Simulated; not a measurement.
**AsH3+ (doublet): correlated methods under varied settings at scale of all distances = 1.308**

What do other methods and options give for AsH3+ (doublet) at this geometry, and how long do they take?

Computed with an electronic-structure code, Gaussian basis. Level: the settings change from run to run.

30 further runs of the same task are left out: 1 for a known fault of the program, 28 that didn't finish, 1 set aside as unsound or not needed.

### Step 1. What is computed

The geometry derives from a PBE0/def2-TZVP stationary point (not a proven minimum). All distances are scaled together. No spin-orbit coupling is included. 

4 atoms, charge 1, spin multiplicity 2.

Atoms are counted from 1 here; the program's logs count them from 0.

No contacts short enough for the rule that draws bonds.

As a file:

```
atom    x (Å)    y (Å)    z (Å)
 As1   0.0001   0.0000  -0.0212
  H2   1.8785   0.0180   0.5310
  H3  -0.9571   1.6200   0.5202
  H4  -0.9267  -1.6367   0.5229
```

### Step 2. MP2 on ROHF/6-31G

Contents of in.yaml:

```yaml
crystal:
  periodic: [false, false, false]
  atoms:
    - {symbol: As, position_ang: [0.000071, -0.000017, -0.021177]}
    - {symbol: H, position_ang: [1.878505, 0.017985, 0.530959]}
    - {symbol: H, position_ang: [-0.957081, 1.620009, 0.520184]}
    - {symbol: H, position_ang: [-0.926681, -1.636710, 0.522941]}
basis:
  gaussian: {orbitals: 6-31G}
total_charge: 1
magnetization: {spin_polarized: false, initial_magnetization: 1}
correlation: {method: mp2, electrons: valence}
scf: {lower_state_search: off}
```

The run is started by

```bash
> dft run in.yaml --threads 1 --pin off --events-out ev --progress --plain --max-ram 2393MiB
```

The log of the run:

```text
Functional definition: HF
  name "HF"
  cite "Fock, Z. Phys. 61, 126 (1930) doi:10.1007/BF01340294"
  parent pbe
  exchange = exact_x
  correlation = 0
these checks for a lower state are left out or cut short: stability, starts, cluster_reference, orbital_swaps, neighbouring_geometries, increment
352 factors; integrals over basis functions are off by at most 5.0e-4 eV
mean field evaluation 1: about -60820.0451 eV, gradient 7.3e0 eV
mean field evaluation 2: about -60820.0694 eV, gradient 7.3e0 eV
mean field evaluation 4: about -60820.3283 eV, gradient 8.5e-1 eV
mean field evaluation 8: about -60820.3339 eV, gradient 6.0e-4 eV
mean field -60820.33386478 eV, -2235.1060440278 hartree, gradient 1.8e-6 eV, S^2 0.750000; 0 other end points of the search recorded, 0 dependent functions left out
9 core orbitals not correlated: weight in the atoms' cores, before any rotation towards them, 1.000 or more for the frozen orbitals, at most 0.000 for the correlated occupied ones
reference -60820.33386478 eV, -2235.1060440278 hartree; 9, 8 occupied and 17, 18 virtual orbitals, 352 factors
second order -5.96978405 eV of doubles, -0.01362134 eV of singles
Total energy: -60826.31727017 eV, -2235.3259301201 hartree
Checks for a lower state left out: stability, starts, cluster_reference, orbital_swaps, neighbouring_geometries, increment
```

Run time: 1.2 s. Hardware: 1 thread of Intel Xeon at 2.50GHz, shared host.

### Step 3. CCSD on ROHF/STO-3G

in.yaml: that of step 2 with these lines changed.

```diff
@@ -8,6 +8,5 @@
 basis:
-  gaussian: {orbitals: 6-31G}
+  gaussian: {orbitals: STO-3G, point_charges: [{charge: 1.00, position_ang: [4.822, -0.647, 0.160]}]}
 total_charge: 1
 magnetization: {spin_polarized: false, initial_magnetization: 1}
-correlation: {method: mp2, electrons: valence}
-scf: {lower_state_search: off}
+correlation: {method: ccsd, electrons: all}
```

Launched as before.

The log of the run:

```text
Functional definition: HF
  name "HF"
  cite "Fock, Z. Phys. 61, 126 (1930) doi:10.1007/BF01340294"
  parent pbe
  exchange = exact_x
  correlation = 0
207 factors; integrals over basis functions are off by at most 1.6e-5 eV
mean field evaluation 1: about -60149.3208 eV, gradient 4.3e0 eV
mean field evaluation 2: about -60149.3160 eV, gradient 4.3e0 eV
mean field evaluation 4: about -60149.5918 eV, gradient 1.6e-1 eV
mean field evaluation 8: about -60149.5919 eV, gradient 2.2e-6 eV
mean field evaluation 16: about -60149.5919 eV, gradient 7.0e-5 eV
mean field -60149.59192242 eV, -2210.4567322911 hartree, gradient 2.2e-6 eV, S^2 0.750000; 1 other end points of the search recorded, 0 dependent functions left out
mean field evaluation 32: about -60149.6110 eV, gradient 4.4e-2 eV
mean field evaluation 64: about -60149.6112 eV, gradient 1.6e-2 eV
reference -60149.59192242 eV, -2210.4567322911 hartree; 18, 17 occupied and 3, 4 virtual orbitals, 207 factors
second order -1.71772489 eV of doubles, -0.00079404 eV of singles
cycle   1  -2.39569025 eV  change   -6.8e-1 eV  update   9.8e-2
cycle   2  -2.91835130 eV  change   -5.2e-1 eV  update   4.6e-2
cycle   3  -2.91391797 eV  change    4.4e-3 eV  update   8.0e-3
cycle   4  -2.92501461 eV  change   -1.1e-2 eV  update   4.4e-3
cycle   5  -2.92904115 eV  change   -4.0e-3 eV  update   2.0e-3
cycle   6  -2.92763670 eV  change    1.4e-3 eV  update   1.1e-3
cycle   7  -2.92814217 eV  change   -5.1e-4 eV  update   6.4e-4
cycle   8  -2.92889009 eV  change   -7.5e-4 eV  update   2.3e-4
cycle   9  -2.92869983 eV  change    1.9e-4 eV  update   1.1e-4
cycle  10  -2.92865795 eV  change    4.2e-5 eV  update   5.2e-5
cycle  11  -2.92861942 eV  change    3.9e-5 eV  update   2.3e-5
WARN: the results are in doubt because among natural orbitals full CI differs from the method by -0.096 eV
Total energy: -60152.52054184 eV, -2210.5643570696 hartree
In doubt: among natural orbitals full CI differs from the method by -0.096 eV
```

It took 7 s on 1 thread of Intel Xeon at 2.50GHz, shared host.

From the report: correlation -2.9286 eV; T1 0.007; largest double amplitude 0.13. Mind the lines of doubt at the end of the log.

### Step 4. CASSCF(3,6)/cc-pVDZ

in.yaml: that of step 3 with these lines changed.

```diff
@@ -8,5 +8,6 @@
 basis:
-  gaussian: {orbitals: STO-3G, point_charges: [{charge: 1.00, position_ang: [4.822, -0.647, 0.160]}]}
+  gaussian: {orbitals: cc-pVDZ}
 total_charge: 1
 magnetization: {spin_polarized: false, initial_magnetization: 1}
-correlation: {method: ccsd, electrons: all}
+correlation: {active_space: {window: {electrons: 3, orbitals: 6}, states: [{multiplicity: 2, weights: [1, 1]}, {multiplicity: 4, weights: [1]}], root: 0}}
+accuracy: high
```

The command is unchanged.

The log of the run:

```text
Functional definition: HF
  name "HF"
  cite "Fock, Z. Phys. 61, 126 (1930) doi:10.1007/BF01340294"
  parent pbe
  exchange = exact_x
  correlation = 0
847 factors; integrals over basis functions are off by at most 4.5e-9 eV
mean field evaluation 1: about -60829.0546 eV, gradient 7.3e0 eV
mean field evaluation 2: about -60829.0582 eV, gradient 7.3e0 eV
mean field evaluation 4: about -60829.4233 eV, gradient 8.2e-1 eV
mean field evaluation 8: about -60829.4307 eV, gradient 6.7e-4 eV
mean field -60829.43070410 eV, -2235.4403467068 hartree, gradient 1.9e-8 eV, S^2 0.750000; 0 other end points of the search recorded, 0 dependent functions left out
reference -60829.43070410 eV, -2235.4403467068 hartree; 18, 17 occupied and 24, 25 virtual orbitals, 847 factors
state -60829.95004496 eV, -2235.4594321313 hartree
state -60827.65705689 eV, -2235.3751663740 hartree
state -60826.24344192 eV, -2235.3232169819 hartree
Total energy: -60829.95004496 eV, -2235.4594321313 hartree
```

It took 12 s on 1 thread of Intel Xeon at 2.50GHz, shared host.

From the report: 90 determinants; active occupations (of the averaged states) 1.29, 1.24, 0.41, 0.05, 0.00, 0.00.

### Step 5. CASSCF(3,3)/6-31G*

Contents of in.yaml:

```yaml
crystal:
  periodic: [false, false, false]
  atoms:
    - {symbol: As, position_ang: [0.000071, -0.000017, -0.021177]}
    - {symbol: H, position_ang: [1.878505, 0.017985, 0.530959]}
    - {symbol: H, position_ang: [-0.957081, 1.620009, 0.520184]}
    - {symbol: H, position_ang: [-0.926681, -1.636710, 0.522941]}
basis:
  gaussian: {orbitals: "6-31G*"}
total_charge: 1
magnetization: {spin_polarized: false, initial_magnetization: 1}
correlation: {active_space: {window: {electrons: 3, orbitals: 3}, states: [{multiplicity: 2, weights: [0.5, 0.5, 1, 0.5]}], root: 0}}
accuracy: high
output: {forces: true}
```

Same command.

The log of the run:

```text
Functional definition: HF
  name "HF"
  cite "Fock, Z. Phys. 61, 126 (1930) doi:10.1007/BF01340294"
  parent pbe
  exchange = exact_x
  correlation = 0
699 factors; integrals over basis functions are off by at most 3.9e-9 eV
mean field evaluation 1: about -60821.6438 eV, gradient 8.9e0 eV
mean field evaluation 2: about -60821.6565 eV, gradient 8.9e0 eV
mean field evaluation 4: about -60822.0409 eV, gradient 1.2e0 eV
mean field evaluation 8: about -60822.0552 eV, gradient 1.3e-3 eV
mean field -60822.05520317 eV, -2235.1693020469 hartree, gradient 2.0e-8 eV, S^2 0.750000; 0 other end points of the search recorded, 0 dependent functions left out
reference -60822.05520317 eV, -2235.1693020469 hartree; 18, 17 occupied and 23, 24 virtual orbitals, 699 factors
state -60822.50398820 eV, -2235.1857945923 hartree
state -60819.34906915 eV, -2235.0698534558 hartree
state -60818.54524492 eV, -2235.0403134603 hartree
state -60815.48651998 eV, -2234.9279073918 hartree
the calculation of the forces begins
WARN: the results are in doubt because the forces break the atoms' symmetry
Total energy: -60822.50398820 eV, -2235.1857945923 hartree
Atom 0 at     0.000071    -0.000017    -0.021177 Å, force     0.636451    -1.090757     2.431730 eV/Å
Atom 1 at     1.878505     0.017985     0.530959 Å, force    -3.761259    -0.009549    -0.944892 eV/Å
Atom 2 at    -0.957081     1.620009     0.520184 Å, force     1.293009    -2.189320    -0.557932 eV/Å
Atom 3 at    -0.926681    -1.636710     0.522941 Å, force     1.831798     3.289626    -0.928906 eV/Å
Dipole moment:     0.030435    -0.052422     0.170364 e Å
In doubt: the forces break the atoms' symmetry
```

Run time: 11 s. Hardware: 1 thread of Intel Xeon at 2.50GHz, shared host.

From the report: 9 determinants; active occupations (of the averaged states) 1.46, 0.88, 0.66. The program marks this result as in doubt; its last lines say why.

### Step 6. MRCISD+Q(relaxed)(3,6)/def2-mTZVP

Contents of in.yaml:

```yaml
crystal:
  periodic: [false, false, false]
  atoms:
    - {symbol: As, position_ang: [0.000071, -0.000017, -0.021177]}
    - {symbol: H, position_ang: [1.878505, 0.017985, 0.530959]}
    - {symbol: H, position_ang: [-0.957081, 1.620009, 0.520184]}
    - {symbol: H, position_ang: [-0.926681, -1.636710, 0.522941]}
basis:
  gaussian: {orbitals: def2-mTZVP}
total_charge: 1
magnetization: {spin_polarized: false, initial_magnetization: 1}
correlation: {method: fic_mrcisd_q_relaxed, electrons: outside_noble_gas, active_space: {window: {electrons: 3, orbitals: 6}}}
```

Launched as before.

The log of the run:

```text
Functional definition: HF
  name "HF"
  cite "Fock, Z. Phys. 61, 126 (1930) doi:10.1007/BF01340294"
  parent pbe
  exchange = exact_x
  correlation = 0
484 factors; integrals over basis functions are off by at most 4.5e-4 eV
mean field evaluation 1: about -60829.5461 eV, gradient 8.2e0 eV
mean field evaluation 2: about -60829.5460 eV, gradient 8.2e0 eV
mean field evaluation 4: about -60829.9346 eV, gradient 1.3e0 eV
mean field evaluation 8: about -60829.9478 eV, gradient 1.3e-3 eV
mean field -60829.94780283 eV, -2235.4593497344 hartree, gradient 1.2e-6 eV, S^2 0.750000; 0 other end points of the search recorded, 0 dependent functions left out
reference -60829.94780283 eV, -2235.4593497344 hartree; 18, 17 occupied and 27, 28 virtual orbitals, 484 factors
state -60830.93264108 eV, -2235.4955418727 hartree
contracted CI cycle   1: correlation 0.00000000 eV, 0.0000000000 hartree, residual 1.11e1 eV
contracted CI cycle   2: correlation -2.46590357 eV, -0.0906202847 hartree, residual 3.51e0 eV
contracted CI cycle   3: correlation -2.78275482 eV, -0.1022643533 hartree, residual 1.62e0 eV
contracted CI cycle   4: correlation -2.84550032 eV, -0.1045702081 hartree, residual 7.45e-1 eV
contracted CI cycle   5: correlation -2.85688391 eV, -0.1049885472 hartree, residual 2.88e-1 eV
contracted CI cycle   6: correlation -2.85855975 eV, -0.1050501331 hartree, residual 1.07e-1 eV
contracted CI cycle   7: correlation -2.85882736 eV, -0.1050599678 hartree, residual 4.94e-2 eV
contracted CI cycle   8: correlation -2.85889464 eV, -0.1050624403 hartree, residual 2.85e-2 eV
contracted CI cycle   9: correlation -2.85891823 eV, -0.1050633071 hartree, residual 1.60e-2 eV
contracted CI cycle  10: correlation -2.85892480 eV, -0.1050635487 hartree, residual 8.60e-3 eV
contracted CI cycle  11: correlation -2.85892663 eV, -0.1050636158 hartree, residual 4.58e-3 eV
contracted CI cycle  12: correlation -2.85892716 eV, -0.1050636354 hartree, residual 2.47e-3 eV
contracted CI cycle  13: correlation -2.85892732 eV, -0.1050636412 hartree, residual 1.23e-3 eV
state -60830.93264108 eV, -2235.4955418727 hartree; corrected -60834.07825409 eV, -2235.6111410184 hartree
Total energy: -60834.07825409 eV, -2235.6111410184 hartree
```

Run time: 13 s. Hardware: 1 thread of Intel Xeon at 2.50GHz, shared host.

From the report: 90 determinants; active occupations 1.92, 0.99, 0.07, 0.01, 0.01, 0.00.

(Continued in part 2 of 2.)
